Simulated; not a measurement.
Relaxation of a periodic cell of 25 atoms, Zr₄Si₄BO₁₆ (host ZrSiO4, host structure I4_1/amd, interstitial B), to a largest force component of 0.08 eV/Å in at most 25 steps.

Method: DFT PBEsol, scalar-relativistic, plane waves, PAW. Settings: PAW set soft_1, cutoff 420 eV, k mesh 2x2x2, fermi-dirac smearing 0.02 eV, spin collinear.

```xyz
25
Lattice="6.6102 0.0000 0.0000 0.0000 6.6102 0.0000 0.0000 0.0000 5.9860" Properties=species:S:1:pos:R:3
Zr 0.000 3.305 1.496
Zr 0.000 0.000 0.000
Si 3.305 0.000 1.496
Si 0.000 0.000 2.993
O 3.305 2.087 4.915
O 4.523 0.000 0.426
O 0.000 1.218 1.922
O 2.087 0.000 0.426
O 3.305 1.218 2.567
O 1.218 0.000 4.064
O 3.305 5.392 2.567
O 2.087 3.305 1.071
Zr 3.305 0.000 4.489
Zr 3.305 3.305 2.993
Si 0.000 3.305 4.489
Si 3.305 3.305 0.000
O 0.000 5.392 1.922
O 1.218 3.305 3.419
O 3.305 4.523 4.915
O 5.392 3.305 3.419
O 0.000 4.523 5.560
O 4.523 3.305 1.071
O 0.000 2.087 5.560
O 5.392 0.000 4.064
B 3.370 5.584 0.212
```

Where does it end, and by what steps?

The run converged. Limits of this set-up: coarse k mesh, PAW files made for another functional. After 15 steps the energy has fallen by 5.808 eV; B25 moved furthest, 1.05 Å. The start is strongly strained (largest force component 10 eV/Å), so its close contacts needn't be bonds. Parted: Si3–O6 (1.62 → 2.32 Å), O8–B25 (1.66 → 2.54 Å), Zr14–O19 (2.28 → 3.08 Å). Joined: Zr2–B25 (3.41 → 2.46 Å).

```tsv
step	energy less start (eV)	largest force component (eV/Å)	accepted
0	0.0000	10.457	yes
1	-1.7750	5.225	yes
2	-2.7762	2.324	yes
3	-3.4888	1.316	yes
4	-3.9528	1.656	yes
5	-4.3856	1.146	yes
6	-4.6985	0.754	yes
7	-4.9711	0.613	yes
8	-5.1604	1.318	yes
9	-5.3293	1.358	yes
10	-5.5561	0.536	yes
11	-5.6714	1.127	yes
12	-5.7741	0.378	yes
13	-5.7917	0.470	yes
14	-5.8061	0.164	yes
15	-5.8081	0.040	yes
```

```xyz
25
Lattice="6.6102 0.0000 0.0000 0.0000 6.6102 0.0000 0.0000 0.0000 5.9860" Properties=species:S:1:pos:R:3
Zr 0.012 3.280 1.431
Zr -0.040 -0.003 -0.068
Si 3.028 -0.353 1.705
Si -0.089 -0.011 2.931
O 3.196 2.316 4.770
O 4.508 0.433 0.098
O -0.070 1.198 1.841
O 2.010 0.012 0.439
O 3.156 1.059 2.570
O 1.081 0.141 4.079
O 2.844 5.223 2.999
O 2.119 3.339 1.018
Zr 3.166 0.138 4.500
Zr 3.282 3.158 2.847
Si -0.005 3.285 4.415
Si 3.380 3.336 0.008
O 0.125 5.345 1.905
O 1.174 3.159 3.292
O 3.793 4.815 5.388
O 5.334 3.338 3.380
O 0.125 4.508 5.479
O 4.534 3.055 1.101
O -0.019 2.110 5.532
O 5.237 -0.086 3.891
B 4.370 5.673 0.507
```

Run time: 66 s on 2 threads of AMD EPYC 9R45 96-Core Processor (Zen 5), on a shared host, peak memory 0.88 GiB.
